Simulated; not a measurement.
# FeBiO4: what a guessed cell relaxes into, part 4 of 4

Aim: relax a trial structure of FeBiO4 and see where it ends.

DFT PBE, scalar-relativistic, plane waves, PAW. The steps go on from the part before.

## Step 5: Changed: ecutwfc 800 eV, eigensolver.kind davidson

input.yaml reads:

```yaml
crystal:
  lattice:
    - [0.0, 3.2433496002, 3.2433496002]
    - [3.2433496002, 0.0, 3.2433496002]
    - [3.2433496002, 3.2433496002, 0.0]
  atoms:
    - { symbol: Fe, position: [0.25, 0.25, 0.25], spin: 3.43 }
    - { symbol: Bi, position: [0.0, 0.0, 0.0] }
    - { symbol: O, position: [0.624850491, 0.624850491, 0.1254485271] }
    - { symbol: O, position: [0.624850491, 0.1254485271, 0.624850491] }
    - { symbol: O, position: [0.1254485271, 0.624850491, 0.624850491] }
    - { symbol: O, position: [0.624850491, 0.624850491, 0.624850491] }
basis:
  ecutwfc: "800 eV"
kpoints:
  mp_grid: { grid: [10, 10, 10] }
hamiltonian:
  xc: pbe
scf:
  occupations: { method: gaussian, width: 0.1 }
  eigensolver: { kind: davidson }
output:
  forces: true
  eigenvalues: true
  stress: true
magnetization:
  spin_polarized: true
```

Started as:

```sh
> dft run input.yaml --threads 1 --pin off --max-ram 2560MiB --backend cpu --events-out ev --progress --plain --runs-dir out
```

The program printed:

```text
Warning: RAYON_NUM_THREADS=1 ignored (pool sized by the plan → 1); use --threads N
Engine: dft, x86_64-unknown-linux-gnu
Pseudopotentials: kind: paw
Pseudopotential: Fe, paw, valence charge 16, recommended cutoff 420 eV (normal), Fe.paw
Pseudopotential: Bi, paw, valence charge 15, recommended cutoff 420 eV (normal), Bi.paw
Pseudopotential: O, paw, valence charge 6, recommended cutoff 420 eV (normal), O.paw
Functional definition: PBE
  parameter kappa = 0.804
  parameter beta = 0.06672455060314922
  exchange = pbe_x(kappa = kappa, mu = beta*pi^2/3)
  correlation = pbe_c(beta = beta)
Crystal: 6 atoms, lattice volume = 68.236 Å³
Basis set: ecut = 800 eV, 3479 PW (Γ), exchange–correlation on 90×90×90 points (8 copies of the dense FFT grid, shifted against one another)
Bands: 36, of which v1, the nominal top of the filled ones, is band 28 counted from 1 (27 counted from 0)
Symmetry: 24 space group operations
Space group: F-43m (ITA 216), of the structure as read, at distance tolerance 4.1e-5 Å
Magnetic group: BNS 216.74 (UNI 1576), of the structure as read, at distance tolerance 4.1e-5 Å
k-points: 47 of 1000 (time reversal used)
Non-local potential: Fe, projectors of the file, l = 0: 3, l = 1: 2, l = 2: 3, l = 3: 1
Non-local potential: Bi, projectors of the file, l = 0: 2, l = 1: 2, l = 2: 2, l = 3: 2
Non-local potential: O, projectors of the file, l = 0: 2, l = 1: 2, l = 2: 1
PAW form: soft (Blöchl's): semilocal exchange-correlation on the pseudo side does not see the compensation charge
PAW one-centre angular grid: Fe, 590 points (default); XC on 64 Gauss nodes
PAW one-centre angular grid: Bi, 590 points (default); XC on 64 Gauss nodes
PAW one-centre angular grid: O, 110 points (default); XC on 64 Gauss nodes
Initial density: superposition of atomic densities (chi_scale 0.1, normalization cell, long waves kept (reshape's long-wave potential 0.03 eV rms))
Starting moments: Σ|m| = 3.43 μB on 1 of 6 sites
Initial wavefunctions: pseudopotential atomic-orbital guess
Functional: x = pbe(κ = 0.804, μ = 0.2195149727645171), c = pbe(β = 0.06672455060314922)
SCF iter   1: F=—  HF=-19133.189104 eV  |F-HF|=—  |Δ(HF+E_count)|=         —  Δρ=2.19e-1 (↑1.02e-1 ↓2.19e-1)  dr2=8.08e1  dr2_m=2.96e0  M=1.934 μB ∫|m|=1.983 μB  β_m=0.30  ethr=1.00e-1  ⟨swp⟩=5.5  Hψ=9305  notcnv=0
Mixer restart at iter 1: flushing history
preconditioner: auto → Kerker (q_TF=auto, 2.632 Å⁻¹)  [metal: Δε(μ)=0.004 eV  Ē_g=12.757 eV  σ=0.100 eV  W_gap=0.02  n_scr=14 (ndim 8)  ℏωp=30.8 eV  f_vac=0.000  D(μ)=8.83/eV (n_scr^D=136)]
spin=Collinear: Kerker preconditioning applied to the charge; magnetization (m = ρ↑ − ρ↓) channel mixes plain (no charge-response kernel on spin).
iter 2 solved again at ethr=6.45e-3 eV; its pass at ethr=1.00e-1 eV (dr2=3.55e0 eV) is discarded
SCF iter   2: F=—  HF=-19132.305554 eV  |F-HF|=—  |Δ(HF+E_count)|=   8.84e-1  Δρ=4.34e-2 (↑3.77e-2 ↓4.34e-2)  dr2=3.53e0  dr2_m=1.07e-1  M=2.791 μB ∫|m|=3.074 μB  β_m=0.31  ethr=6.45e-3  ⟨swp⟩=3.0  Hψ=14251  notcnv=0  defer=1
SCF iter   3: F=—  HF=-19131.652414 eV  |F-HF|=—  |Δ(HF+E_count)|=   6.53e-1  Δρ=2.81e-2 (↑2.66e-2 ↓2.81e-2)  dr2=1.52e0  dr2_m=5.91e-2  M=2.889 μB ∫|m|=3.176 μB  β_m=0.53  ethr=6.42e-3  ⟨swp⟩=2.0  Hψ=6771  notcnv=0  defer=2
SCF iter   4: F=—  HF=-19131.282550 eV  |F-HF|=—  |Δ(HF+E_count)|=   3.70e-1  Δρ=2.51e-2 (↑9.52e-3 ↓2.51e-2)  dr2=3.17e-1  dr2_m=7.57e-2  M=3.202 μB ∫|m|=3.526 μB  β_m=0.65  ethr=2.77e-3  ⟨swp⟩=3.7  Hψ=8100  notcnv=0  defer=5
SCF iter   5: F=—  HF=-19131.387084 eV  |F-HF|=—  |Δ(HF+E_count)|=   1.05e-1  Δρ=1.91e-2 (↑6.86e-3 ↓1.91e-2)  dr2=2.47e-1  dr2_m=6.10e-2  M=3.294 μB ∫|m|=3.634 μB  β_m=0.83  ethr=5.77e-4  ⟨swp⟩=3.0  Hψ=7541  notcnv=0  defer=3
SCF iter   6: F=—  HF=-19131.410296 eV  |F-HF|=—  |Δ(HF+E_count)|=         —  Δρ=4.06e-3 (↑3.01e-3 ↓4.06e-3)  dr2=7.37e-3  dr2_m=2.37e-3  M=3.243 μB ∫|m|=3.641 μB  β_m=0.83  ethr=4.49e-4  ⟨swp⟩=4.0  Hψ=7747  notcnv=0  defer=2
Mixer restart at iter 6: flushing history
SCF iter   7: F=—  HF=-19131.412650 eV  |F-HF|=—  |Δ(HF+E_count)|=   2.35e-3  Δρ=3.97e-3 (↑2.11e-3 ↓3.97e-3)  dr2=1.91e-2  dr2_m=1.53e-3  M=3.194 μB ∫|m|=3.611 μB  β_m=0.83  ethr=1.34e-5  ⟨swp⟩=4.1  Hψ=8841  notcnv=0  defer=1
SCF iter   8: F=—  HF=-19131.414817 eV  |F-HF|=—  |Δ(HF+E_count)|=   2.17e-3  Δρ=2.26e-3 (↑1.34e-3 ↓2.26e-3)  dr2=5.49e-3  dr2_m=2.91e-4  M=3.214 μB ∫|m|=3.639 μB  β_m=0.68  ethr=1.34e-5  ⟨swp⟩=4.0  Hψ=8814  notcnv=0  defer=1
SCF iter   9: F=—  HF=-19131.413987 eV  |F-HF|=—  |Δ(HF+E_count)|=   8.30e-4  Δρ=9.32e-4 (↑6.34e-4 ↓9.32e-4)  dr2=3.69e-4  dr2_m=3.21e-4  M=3.181 μB ∫|m|=3.624 μB  β_m=0.81  ethr=9.98e-6  ⟨swp⟩=3.3  Hψ=7295  notcnv=0  defer=1
SCF iter  10: F=—  HF=-19131.414417 eV  |F-HF|=—  |Δ(HF+E_count)|=   4.29e-4  Δρ=1.19e-3 (↑1.09e-3 ↓1.19e-3)  dr2=2.67e-4  dr2_m=7.17e-4  M=3.147 μB ∫|m|=3.633 μB  β_m=0.81  ethr=6.72e-7  ⟨swp⟩=4.0  Hψ=8596  notcnv=0
SCF iter  11: F=—  HF=-19131.415003 eV  |F-HF|=—  |Δ(HF+E_count)|=   5.86e-4  Δρ=1.59e-3 (↑1.33e-3 ↓1.59e-3)  dr2=1.64e-4  dr2_m=1.31e-3  M=3.106 μB ∫|m|=3.642 μB  β_m=0.56  ethr=4.86e-7  ⟨swp⟩=3.0  Hψ=7279  notcnv=0
SCF iter  12: F=-19131.417149 eV  HF=-19131.416135 eV  |F-HF|=1.01e-3  |Δ(HF+E_count)|=   1.13e-3  Δρ=1.96e-3 (↑1.96e-3 ↓1.82e-3)  dr2=2.76e-5  dr2_m=2.23e-3  M=3.046 μB ∫|m|=3.656 μB  β_m=0.35  ethr=2.99e-7  ⟨swp⟩=3.7  Hψ=7830  notcnv=0
SCF iter  13: F=-19131.419112 eV  HF=-19131.417596 eV  |F-HF|=1.52e-3  |Δ(HF+E_count)|=   1.46e-3  Δρ=2.31e-3 (↑2.27e-3 ↓2.31e-3)  dr2=1.32e-5  dr2_m=3.28e-3  M=2.993 μB ∫|m|=3.682 μB  β_m=0.43  ethr=5.01e-8  ⟨swp⟩=4.0  Hψ=8890  notcnv=0
SCF iter  14: F=-19131.423369 eV  HF=-19131.421167 eV  |F-HF|=2.20e-3  |Δ(HF+E_count)|=   3.57e-3  Δρ=2.83e-3 (↑2.69e-3 ↓2.83e-3)  dr2=2.31e-5  dr2_m=4.75e-3  M=2.901 μB ∫|m|=3.739 μB  β_m=0.70  ethr=2.40e-8  ⟨swp⟩=5.0  Hψ=10279  notcnv=0
SCF iter  15: F=-19131.429643 eV  HF=-19131.428465 eV  |F-HF|=1.18e-3  |Δ(HF+E_count)|=   7.30e-3  Δρ=2.78e-3 (↑1.75e-3 ↓2.78e-3)  dr2=5.08e-4  dr2_m=3.19e-3  M=2.789 μB ∫|m|=3.847 μB  β_m=0.61  ethr=2.40e-8  ⟨swp⟩=5.0  Hψ=12147  notcnv=0
SCF iter  16: F=-19131.430285 eV  HF=-19131.432453 eV  |F-HF|=2.17e-3  |Δ(HF+E_count)|=   3.99e-3  Δρ=2.87e-3 (↑1.51e-3 ↓2.87e-3)  dr2=3.96e-3  dr2_m=1.83e-3  M=2.719 μB ∫|m|=3.965 μB  β_m=0.35  ethr=2.40e-8  ⟨swp⟩=5.6  Hψ=11961  notcnv=0
SCF iter  17: F=-19131.429779 eV  HF=-19131.432526 eV  |F-HF|=2.75e-3  |Δ(HF+E_count)|=   7.30e-5  Δρ=3.00e-3 (↑1.45e-3 ↓3.00e-3)  dr2=4.65e-3  dr2_m=1.90e-3  M=2.720 μB ∫|m|=3.967 μB  β_m=0.35  ethr=2.40e-8  ⟨swp⟩=4.0  Hψ=7266  notcnv=0  recentre
SCF iter  18: F=-19131.432103 eV  HF=-19131.432294 eV  |F-HF|=1.91e-4  |Δ(HF+E_count)|=         —  Δρ=1.91e-3 (↑1.86e-3 ↓1.91e-3)  dr2=1.07e-3  dr2_m=1.62e-3  M=2.720 μB ∫|m|=3.964 μB  β_m=0.35  ethr=2.40e-8  ⟨swp⟩=5.0  Hψ=10638  notcnv=0
Mixer restart at iter 18: flushing history
SCF iter  19: F=—  HF=-19131.432441 eV  |F-HF|=—  |Δ(HF+E_count)|=   1.47e-4  Δρ=1.40e-3 (↑1.25e-3 ↓1.40e-3)  dr2=5.42e-4  dr2_m=7.63e-4  M=2.720 μB ∫|m|=3.965 μB  β_m=0.67  ethr=2.40e-8  ⟨swp⟩=4.5  Hψ=9038  notcnv=0
SCF iter  20: F=—  HF=-19131.432633 eV  |F-HF|=—  |Δ(HF+E_count)|=   1.93e-4  Δρ=3.81e-4 (↑2.74e-4 ↓3.81e-4)  dr2=8.52e-5  dr2_m=3.58e-5  M=2.720 μB ∫|m|=3.969 μB  β_m=0.69  ethr=2.40e-8  ⟨swp⟩=4.5  Hψ=10264  notcnv=0
SCF iter  21: F=—  HF=-19131.432611 eV  |F-HF|=—  |Δ(HF+E_count)|=   2.26e-5  Δρ=2.90e-4 (↑8.29e-5 ↓2.90e-4)  dr2=7.33e-5  dr2_m=1.02e-5  M=2.720 μB ∫|m|=3.968 μB  β_m=0.72  ethr=2.40e-8  ⟨swp⟩=4.8  Hψ=9311  notcnv=0
SCF iter  22: F=—  HF=-19131.432613 eV  |F-HF|=—  |Δ(HF+E_count)|=   2.60e-6  Δρ=1.08e-4 (↑3.04e-5 ↓1.08e-4)  dr2=1.30e-5  dr2_m=1.17e-6  M=2.720 μB ∫|m|=3.968 μB  β_m=0.81  ethr=2.40e-8  ⟨swp⟩=4.0  Hψ=7622  notcnv=0
SCF iter  23: F=—  HF=-19131.432613 eV  |F-HF|=—  |Δ(HF+E_count)|=   5.11e-7  Δρ=3.38e-5 (↑1.12e-5 ↓3.38e-5)  dr2=6.17e-7  dr2_m=2.12e-7  M=2.720 μB ∫|m|=3.969 μB  β_m=0.91  ethr=2.37e-8  ⟨swp⟩=3.5  Hψ=6722  notcnv=0
SCF iter  24: F=—  HF=-19131.432613 eV  |F-HF|=—  |Δ(HF+E_count)|=   2.26e-7  Δρ=2.51e-5 (↑7.20e-6 ↓2.51e-5)  dr2=5.28e-7  dr2_m=6.65e-8  M=2.720 μB ∫|m|=3.970 μB  β_m=0.95  ethr=1.12e-9  ⟨swp⟩=3.6  Hψ=7614  notcnv=0
SCF iter  25: F=—  HF=-19131.432613 eV  |F-HF|=—  |Δ(HF+E_count)|=   4.55e-8  Δρ=2.18e-6 (↑1.76e-6 ↓2.18e-6)  dr2=7.15e-9  dr2_m=3.71e-10  M=2.720 μB ∫|m|=3.970 μB  β_m=0.98  ethr=9.60e-10  ⟨swp⟩=3.7  Hψ=6714  notcnv=0
SCF iter  26: F=—  HF=-19131.432613 eV  |F-HF|=—  |Δ(HF+E_count)|=   8.72e-9  Δρ=1.04e-5 (↑1.22e-6 ↓1.04e-5)  dr2=1.13e-7  dr2_m=1.36e-8  M=2.720 μB ∫|m|=3.969 μB  β_m=0.98  ethr=1.30e-11  ⟨swp⟩=4.2  Hψ=8961  notcnv=0
SCF iter  27: F=-19131.432613 eV  HF=-19131.432613 eV  |F-HF|=1.82e-9  |Δ(HF+E_count)|=   4.63e-9  Δρ=1.19e-6 (↑4.02e-7 ↓1.19e-6)  dr2=2.01e-9  dr2_m=1.05e-10  M=2.720 μB ∫|m|=3.970 μB  ethr=1.30e-11  ⟨swp⟩=2.5  Hψ=6129  notcnv=0
SCF 1 converged in 27 iterations: F = -19131.432613 eV  dr2 = 2.01e-9
  Residual-converged pass: ⟨swp⟩=2.0  Hψ=5746  notcnv=0  max |occ|·‖R‖ = 6.5e-6 eV (tolerance 6.7e-6 eV)  dr2=1.75e-9  dr2_m=1.15e-10  dr2_onsite=2.89e-10  max |Δocc| = 3.5e-10
at 7 of the mixer's solves, the last at iteration 17, it left a direction of its history that read negative out of its fit and stepped the other way along it
SCF converged after 27 iterations
Magnetization: 2.7199 μB (28.8599 up, 26.1401 down)
Absolute magnetization: 4.0090 μB (∫|ρ↑−ρ↓|, with the PAW one-centre terms)
Spin contamination: 0.7472 ħ² per cell (⟨S²⟩ above its minimum at these occupations)
Per-site moments (μB) at R_I (Å): [(3.1017133554321368, 1.109192501577215), (-0.0667175397401252, 1.1094337412287822), (-0.06503173672672626, 0.9448937151471376), (-0.06503173672672628, 0.9448937151471376), (-0.0650317367267263, 0.9448937151471376), (-0.0650317367267264, 0.9448937151471376)]
Free energy (F): -19131.432613 eV
Harris-Foulkes:  -19131.432613 eV  (|F-HF|=1.82e-9)
Internal energy: -19131.398305 eV  (E = F + TS)
E sigma→0 (E₀):  -19131.415459 eV
Entropy (-TS):   -0.034308 eV (-5.718 meV/atom)
Fermi energy:    11.426834 eV
--- Per-component energies (eV) ---
  E_band       = -332.598920
  E_kinetic    = 1324.825431
  E_local      = -4673.037888  (includes V_loc(G=0)·N_el)
  E_nonlocal   = 990.203109
  E_hartree    = 1709.214807
  E_xc         = -555.394373
  E_vxc        = -660.499843  (∫ρ·V_xc dr)
  E_paw        = -12662.891152  (= ΣΔE_a)
  E_vpaw       = -732.517684  (= ΣTr[D̂ρ^β])
  E_aug_tail   = 0.000516  (compensation charges beyond the density's cutoff)
  E_ewald      = -5264.318755
  E_smearing   = -0.034308  (= −TS)
  E_closure    = 0.000000  (closes the sum)
  Σ components = -19131.432613   (vs F -19131.432613, Δ=0.00e0)
--- Forces (eV/Å), atoms counted from 1 ---
  atom   1  Fe    -0.00000000     0.00000000     0.00000000
  atom   2  Bi     0.00000000    -0.00000000    -0.00000000
  atom   3  O      0.00179867     0.00179867    -0.00179867
  atom   4  O      0.00179867    -0.00179867     0.00179867
  atom   5  O     -0.00179867     0.00179867     0.00179867
  atom   6  O     -0.00179867    -0.00179867    -0.00179867
  max |Σ_I F_I| component: 7.29e-17 eV/Å
--- Stress (GPa, compression-positive) ---
       -0.010658       0.000000       0.000000
        0.000000      -0.010658      -0.000000
        0.000000      -0.000000      -0.010658
  P = ⅓ Tr σ = -0.0107 GPa (-0.107 kbar)
--- Band table (eV; the first three rows and the last of 94) ---
  k-point 0 ↑: bands = ["-77.5277", "-43.6060", "-43.6060", "-43.6060", "-11.7543", "-11.7543", "-11.7543", "-11.7116", "-11.7116", "-8.2548", "-4.8425", "-4.8425", "-4.8425", "1.6986", "5.4046", "5.7974", "5.7974", "5.7974", "6.9118", "6.9118", "9.0683", "9.0683", "9.0683", "9.5811", "9.5811", "11.2078", "11.2078", "11.2078", "12.4003", "12.4003", "12.4003", "13.3609", "13.3609", "13.3609", "15.1198", "21.5690"]
  k-point 1 ↑: bands = ["-77.5277", "-43.6060", "-43.6060", "-43.6060", "-11.7548", "-11.7534", "-11.7534", "-11.7122", "-11.7122", "-8.1968", "-4.9312", "-4.8454", "-4.8454", "1.5732", "5.4793", "5.8279", "5.8279", "6.0905", "6.9546", "6.9546", "8.9596", "8.9942", "8.9942", "9.5499", "9.5499", "11.1290", "11.1290", "11.2111", "12.2304", "12.3867", "12.3867", "12.9064", "13.5333", "13.5333", "15.8948", "21.2412"]
  k-point 2 ↑: bands = ["-77.5277", "-43.6060", "-43.6060", "-43.6060", "-11.7563", "-11.7513", "-11.7513", "-11.7135", "-11.7135", "-8.0290", "-5.1787", "-4.8532", "-4.8532", "1.2995", "5.7189", "5.9009", "5.9009", "6.7643", "7.0932", "7.0932", "8.7387", "8.7901", "8.7901", "9.5036", "9.5036", "10.8886", "10.8886", "11.2198", "11.7402", "12.3599", "12.3599", "12.3856", "13.9754", "13.9754", "17.1318", "20.6925"]
  k-point 46 ↓: bands = ["-74.0237", "-40.1771", "-40.1770", "-40.1769", "-11.7921", "-11.7694", "-11.7649", "-11.7572", "-11.7330", "-6.7597", "-6.6749", "-5.1790", "-5.1413", "0.3836", "5.6287", "6.5164", "6.9810", "8.3677", "8.3793", "8.5558", "8.7602", "9.4531", "10.0504", "10.3374", "10.8196", "11.2961", "11.3692", "11.4407", "12.1028", "12.2518", "12.6286", "13.8792", "14.7111", "14.7731", "18.3070", "21.1718"]
```

It took 2.5 min on 1 thread of Intel Xeon Platinum 8259CL at 2.50GHz (Skylake/Cascade Lake), shared host; peak memory 0.7 GiB.

| run | ending | energy change | pressure (GPa) | gap (eV) | abs. moment (μB) | force (eV/Å) | cycles | time |
| --- | --- | --- | --- | --- | --- | --- | --- | --- |
| step 4 | converged | 0 | 0.0 | 0.00 | 4.01 | 0.00 | - | 2.2 min |
| variant | converged | -5.4 meV/atom | 0.0 | 0.00 | 4.01 | 0.00 | 27 | 2.5 min |

Changing the cutoff and solver moves the energy by -5.4 meV/atom. More plane waves (800 against 420 eV) lower the energy, so the reference carries about that much basis error.

## Step 6: Results

This closing draws on all 4 parts. Changes of volume or cell count from the first structure of part 1.

| quantity | value |
| --- | --- |
| symmetry at the end (tolerance 0.05 Å) | space group F-43m (No. 216) |
| conventional cell | a = 6.487 Å, b = 6.487 Å, c = 6.487 Å, α = 90.00°, β = 90.00°, γ = 90.00° |
| volume | 11.37 Å³/atom |
| energy over the elements (uncorrected; H, N, O, F and Cl as molecules) | +0.92 eV/atom |
| gap on the mesh | none (metal) |
| total moment | 2.72 μB/cell |

**Reading.** The space group F-43m (No. 216) is kept, and the volume per atom shrinks by 9.7 % from the first guess. The formation energy is positive, so the separate elements lie lower. No finished test with a distortion of lower symmetry is shown, so the end may be a saddle point. Spin-orbit coupling is left out for Bi. With one magnetic atom in the cell only ferromagnetic order fits, and no U was applied, so an antiferromagnetic state was not tested. Without a U such compounds often come out metallic though many are antiferromagnetic insulators. Other magnetic orders were not searched.
